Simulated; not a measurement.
# BN: a line through a two-coordinate scan

One line of a two-coordinate grid on BN (R3m, No. 160; 2 atoms in the cell): amplitude of mode 4 (733 cm⁻¹) is varied, at amplitude of mode 6 (1401 cm⁻¹) = −0.02 Å.

Computed with an electronic-structure code (DFT LDA+D3(BJ), scalar-relativistic, plane waves, PAW, unless a step's input says otherwise).

19 further runs of the same task are left out: 19 set aside as unsound or not needed.

## (1) Starting point

The structure is trigonal, space group R3m (No. 160). The conventional cell has a = 2.482 Å, b = 2.482 Å, c = 8.944 Å, α = 90.00°, β = 90.00°, γ = 120.00°. B (site symmetry 3m) is surrounded by 3 N at 1.43 Å. N (site symmetry 3m) is surrounded by 3 B at 1.43 Å.

As a file:

```
CELL_PARAMETERS angstrom
1.24091 0.71644 2.98143
-1.24091 0.71644 2.98143
0.00000 -1.43288 2.98143
ATOMIC_POSITIONS crystal
B 0.00004 0.00004 0.00004
N 0.33240 0.33240 0.33240
```

It goes back to an entry of the Materials Project, which need not be the stable form.

This cell was relaxed beforehand with the same method: volume 7.95 Å³/atom, gap on the mesh 3.78 eV.

## (2) What is varied

The energy is mapped over two normal modes frozen in (zone-centre modes of the cell shown).

The axes are (1) amplitude of mode 4 (733 cm⁻¹), largest displacement: 7 values from −0.126 Å; (2) amplitude of mode 6 (1401 cm⁻¹), largest displacement: 7 values from −0.06 Å.

Nothing else is relaxed (the cell and all other modes fixed). Energies count from the relaxed high-symmetry cell. Points are written as (first, second).

The modes come from a phonon run on the reference cell, made beforehand.

The patterns, per unit of each coordinate (Å):

| atom | x1 | y1 | z1 | x2 | y2 | z2 |
| --- | --- | --- | --- | --- | --- | --- |
| B1 | 0.000 | 0.000 | 1.000 | 0.866 | 0.500 | 0.000 |
| N2 | 0.000 | 0.000 | -0.772 | -0.668 | -0.386 | 0.000 |

## (3) Point (−0.126 Å, −0.02 Å)

input.yaml reads:

```yaml
crystal:
  lattice:
    - [1.2409123765, 0.7164410946, 2.9814331897]
    - [-1.2409123765, 0.7164410946, 2.9814331897]
    - [0.0, -1.4328821893, 2.9814331897]
  atoms:
    - { symbol: B, position: [-0.0233555279, -0.0093976463, -0.0093976463] }
    - { symbol: "N", position: [0.3504493669, 0.3396772744, 0.3396772744] }
basis:
  ecutwfc: 520.0
kpoints:
  mp_grid: { grid: [12, 12, 12] }
hamiltonian:
  xc: lda
  pseudopotentials: { kind: paw, paw: { folder: soft_1 } }
  dispersion: d3bj
scf:
  occupations: { method: gaussian, width: 0.05 }
output:
  forces: true
  stress: true
  eigenvalues: true
```

Launch:

```sh
$ dft run input.yaml --threads 1 --pin off --max-ram 2048MiB --backend cpu --events-out ev --progress --plain --runs-dir out
```

Log, cut to the lines that bear on the results:

```text
Warning: <dir> the record states the generating functional pbe (its physics header spells it `PBE`), which answers neither for hamiltonian.xc's functional nor for the lda family's — results may be inconsistent (PPs are generated against a specific XC)
[...]
Warning: the engine holds no damping parameters fitted to this dispersion correction and functional, so the run takes those fitted to pbe (hamiltonian.dispersion, under Limitations)
Warning: RAYON_NUM_THREADS=1 ignored (pool sized by the plan → 1); use --threads N
[...]
Pseudopotentials: kind: paw
Pseudopotential: B, paw, valence charge 3, recommended cutoff 420 eV (normal), <dir>
Pseudopotential: N, paw, valence charge 5, recommended cutoff 420 eV (normal), <dir>
Functional definition: SPW92
[...]
Crystal: 2 atoms, lattice volume = 15.904 Å³
Basis set: ecut = 520 eV, 419 PW (Γ)
Bands: 8, of which v1, the nominal top of the filled ones, is band 4 counted from 1 (3 counted from 0)
Symmetry: 2 space group operations
Space group: Cm (ITA 8), of the structure as read, at distance tolerance 2.5e-5 Å
k-points: 476 of 1728 (time reversal used)
[...]
SCF iter   1: F=—  HF=-527.703249 eV  |F-HF|=—  |Δ(HF+E_count)|=         —  Δρ=1.54e-1  dr2=3.62e0  ethr=3.10e-3  ⟨swp⟩=4.2  Hψ=25505  notcnv=0
[...]
SCF iter   8: F=-526.337526 eV  HF=-526.337526 eV  |F-HF|=1.99e-11  |Δ(HF+E_count)|=  5.58e-11  Δρ=5.44e-7  dr2=3.72e-11  ethr=6.25e-11  ⟨swp⟩=1.0  Hψ=11636  notcnv=0
[...]
SCF converged after 8 iterations
Free energy (F): -526.337526 eV
[...]
E sigma→0 (E₀):  -526.337526 eV
Fermi energy:    7.364331 eV
[...]
--- Forces (eV/Å), atoms counted from 1 ---
  atom   1  B      1.28250376     0.74045389     2.74987192
  atom   2  N     -1.28250432    -0.74045421    -2.74986167
[...]
--- Stress (GPa, compression-positive) ---
        0.190760       3.753221      -2.905326
        3.753221      -4.143086      -1.677390
       -2.905325      -1.677390      -6.020469
  P = ⅓ Tr σ = -3.3243 GPa (-33.243 kbar)
--- Band table (eV; the first three rows and the last of 476) ---
  k-point 0: bands = ["-11.9882", "2.5508", "4.5424", "5.3350", "10.7492", "17.1757", "18.2680", "19.6736"]
[...]
```

Wall time 5.8 s (1 thread of Intel Xeon 6975P-C (Granite Rapids), shared host); peak memory 0.45 GiB.

On the map this point reads 0.333 eV.

## (4) Grid point (−0.084 Å, −0.02 Å)

input.yaml, as its differences from that of step 3:

```diff
@@ -6,4 +6,4 @@
   atoms:
-    - { symbol: B, position: [-0.0233555279, -0.0093976463, -0.0093976463] }
-    - { symbol: "N", position: [0.3504493669, 0.3396772744, 0.3396772744] }
+    - { symbol: B, position: [-0.0186597997, -0.0047019181, -0.0047019181] }
+    - { symbol: "N", position: [0.3468254059, 0.3360533133, 0.3360533133] }
 basis:
@@ -22 +22,5 @@
   eigenvalues: true
+  write_density: true
+  write_potential: true
+  elf: true
+  volumetric_format: npy
```

Launch:

```sh
$ dft run input.yaml --threads 1 --pin off --max-ram 2048MiB --backend cpu --events-out ev --progress --plain --runs-dir out
```

Log, cut to the lines that bear on the results:

```text
[...]
SCF converged after 8 iterations
Free energy (F): -526.507222 eV
[...]
E sigma→0 (E₀):  -526.507222 eV
Fermi energy:    7.482471 eV
[...]
--- Forces (eV/Å), atoms counted from 1 ---
  atom   1  B      1.36340009     0.78715941     1.81418077
  atom   2  N     -1.36340207    -0.78716055    -1.81418336
[...]
--- Stress (GPa, compression-positive) ---
        1.880784       4.229764      -2.018319
        4.229764      -3.003327      -1.165277
       -2.018319      -1.165277      -2.044549
  P = ⅓ Tr σ = -1.0557 GPa (-10.557 kbar)
--- Band table (eV; the first three rows and the last of 476) ---
  k-point 0: bands = ["-12.0511", "2.4151", "4.3235", "5.1395", "11.2557", "17.1419", "18.2629", "19.5055"]
[...]
```

Run time: 7.8 s. Hardware: 1 thread of Intel Xeon 6975P-C (Granite Rapids), shared host; peak memory 0.44 GiB.

Axes a, b and c in the maps are those of this run's conventional cell (a, b, c = 4.299, 2.482, 3.308 Å).

Density in a lattice plane of the grid's cell (edges 4.30 and 3.31 Å, at 0.500 of the third edge), which holds B and N.

Values in e/Å³, 10 rows by 12 columns:
```
1.35 3.18 3.34 2.38 1.19 0.63 0.51 0.55 0.33 0.17 0.15 0.40
1.04 1.88 1.61 0.87 0.49 0.35 0.35 0.28 0.16 0.10 0.14 0.38
0.47 0.58 0.45 0.27 0.19 0.16 0.16 0.12 0.08 0.06 0.11 0.24
0.18 0.18 0.13 0.10 0.08 0.08 0.07 0.06 0.04 0.05 0.07 0.12
0.07 0.06 0.06 0.06 0.06 0.06 0.06 0.05 0.05 0.05 0.05 0.06
0.05 0.07 0.10 0.13 0.13 0.12 0.11 0.10 0.10 0.08 0.07 0.05
0.08 0.16 0.29 0.38 0.36 0.29 0.25 0.23 0.21 0.16 0.10 0.07
0.19 0.50 1.00 1.23 0.94 0.66 0.48 0.41 0.40 0.26 0.13 0.11
0.48 1.55 2.73 2.80 1.77 1.08 0.48 0.59 0.56 0.30 0.16 0.18
0.99 3.10 3.45 3.56 1.99 1.03 0.36 0.74 0.53 0.25 0.16 0.29
```
Columns run along the first of these edges and rows up along the second, over one cell in 12 and 10 even steps from the bottom left corner. Atoms in the plane (fractional): B at (0.50, 0.03), N at (0.16, 0.98).

ELF in the same plane.

Ten even steps from '0' (0.00) to '9' (0.92):
```
774114899720012321000136
875457998510123211000147
888889987422232210000257
888888864322221100001357
888877532211111000001357
666543211000000000001235
332210000000000000000112
000000000000000000000000
000000111111111110000000
000123344433322222110000
012456666666533333210000
124677778887532233210000
246788888987311233210000
467766689984000233210001
677522589971000232100013
775101599950001332100025
```
Columns run along the first of these edges and rows up along the second, over one cell in 24 and 16 even steps from the bottom left corner. Atoms in the plane (fractional): B at (0.50, 0.03), N at (0.16, 0.98).

Both are smooth fields of the valence electrons: close to the nuclei they are not physical.

Maxima of ELF outside the ion cores: 0.93 on the N–B line, 0.7 Å from N; 0.82 beside N, off the lines to its neighbours, 0.7 Å from N.

Energy on the map's scale: 0.163 eV.

## (5) Grid point (−0.042 Å, −0.02 Å)

input.yaml, as its differences from that of step 4:

```diff
@@ -6,4 +6,4 @@
   atoms:
-    - { symbol: B, position: [-0.0186597997, -0.0047019181, -0.0047019181] }
-    - { symbol: "N", position: [0.3468254059, 0.3360533133, 0.3360533133] }
+    - { symbol: B, position: [-0.0139640715, -6.1898e-06, -6.1898e-06] }
+    - { symbol: "N", position: [0.3432014449, 0.3324293523, 0.3324293523] }
 basis:
@@ -22,5 +22 @@
   eigenvalues: true
-  write_density: true
-  write_potential: true
-  elf: true
-  volumetric_format: npy
```

Launch:

```sh
$ dft run input.yaml --threads 1 --pin off --max-ram 2048MiB --backend cpu --events-out ev --progress --plain --runs-dir out
```

Log, cut to the lines that bear on the results:

```text
Warning: <dir> the record states the generating functional pbe (its physics header spells it `PBE`), which answers neither for hamiltonian.xc's functional nor for the lda family's — results may be inconsistent (PPs are generated against a specific XC)
[...]
Warning: the engine holds no damping parameters fitted to this dispersion correction and functional, so the run takes those fitted to pbe (hamiltonian.dispersion, under Limitations)
Warning: RAYON_NUM_THREADS=1 ignored (pool sized by the plan → 1); use --threads N
[...]
[... 4 set-up lines as earlier in the session ...]
[...]
Crystal: 2 atoms, lattice volume = 15.904 Å³
Basis set: ecut = 520 eV, 419 PW (Γ)
Bands: 8, of which v1, the nominal top of the filled ones, is band 4 counted from 1 (3 counted from 0)
[... 2 set-up lines as earlier in the session ...]
k-points: 476 of 1728 (time reversal used)
[...]
SCF iter   1: F=—  HF=-528.027827 eV  |F-HF|=—  |Δ(HF+E_count)|=         —  Δρ=1.57e-1  dr2=3.70e0  ethr=3.10e-3  ⟨swp⟩=4.2  Hψ=25482  notcnv=0
[...]
SCF iter   8: F=-526.608017 eV  HF=-526.608017 eV  |F-HF|=6.20e-11  |Δ(HF+E_count)|=   4.34e-9  Δρ=1.29e-6  dr2=1.17e-10  ethr=1.81e-10  ⟨swp⟩=1.8  Hψ=12550  notcnv=0
[...]
SCF converged after 8 iterations
Free energy (F): -526.608017 eV
[...]
E sigma→0 (E₀):  -526.608017 eV
Fermi energy:    7.587255 eV
[...]
--- Forces (eV/Å), atoms counted from 1 ---
  atom   1  B      1.41323841     0.81593358     0.89811762
  atom   2  N     -1.41324069    -0.81593489    -0.89812301
[...]
--- Stress (GPa, compression-positive) ---
        3.059708       4.524657      -1.007588
        4.524657      -2.164916      -0.581731
       -1.007588      -0.581731      -0.040594
  P = ⅓ Tr σ = 0.2847 GPa (2.847 kbar)
--- Band table (eV; the first three rows and the last of 476) ---
  k-point 0: bands = ["-12.0881", "2.3348", "4.1938", "5.0239", "11.5856", "17.1116", "18.2480", "19.3242"]
[...]
```

Wall time 5.8 s (1 thread of Intel Xeon 6975P-C (Granite Rapids), shared host); peak memory 0.45 GiB.

On the map this point reads 0.062 eV.

## (6) Grid point (0.000 Å, −0.02 Å)

input.yaml, as its differences from that of step 5:

```diff
@@ -6,4 +6,4 @@
   atoms:
-    - { symbol: B, position: [-0.0139640715, -6.1898e-06, -6.1898e-06] }
-    - { symbol: "N", position: [0.3432014449, 0.3324293523, 0.3324293523] }
+    - { symbol: B, position: [-0.0092683432, 0.0046895384, 0.0046895384] }
+    - { symbol: "N", position: [0.3395774838, 0.3288053913, 0.3288053913] }
 basis:
```

Launch:

```sh
$ dft run input.yaml --threads 1 --pin off --max-ram 2048MiB --backend cpu --events-out ev --progress --plain --runs-dir out
```

Log, cut to the lines that bear on the results:

```text
[...]
SCF converged after 8 iterations
Free energy (F): -526.641347 eV
[...]
E sigma→0 (E₀):  -526.641347 eV
Fermi energy:    7.673386 eV
[...]
--- Forces (eV/Å), atoms counted from 1 ---
  atom   1  B      1.42882478     0.82493237     0.00056624
  atom   2  N     -1.42882470    -0.82493232    -0.00055074
[...]
--- Stress (GPa, compression-positive) ---
        3.572326       4.612840       0.057302
        4.612840      -1.754123       0.033083
        0.057302       0.033083       0.006800
  P = ⅓ Tr σ = 0.6083 GPa (6.083 kbar)
--- Band table (eV; the first three rows and the last of 476) ---
  k-point 0: bands = ["-12.1000", "2.3145", "4.1580", "4.9924", "11.6833", "17.0856", "18.2222", "19.2058"]
[...]
```

It took 5.9 s on 1 thread of Intel Xeon 6975P-C (Granite Rapids), shared host; peak memory 0.46 GiB.

That is 0.029 eV from the zero.

(Continued in part 2 of 2.)
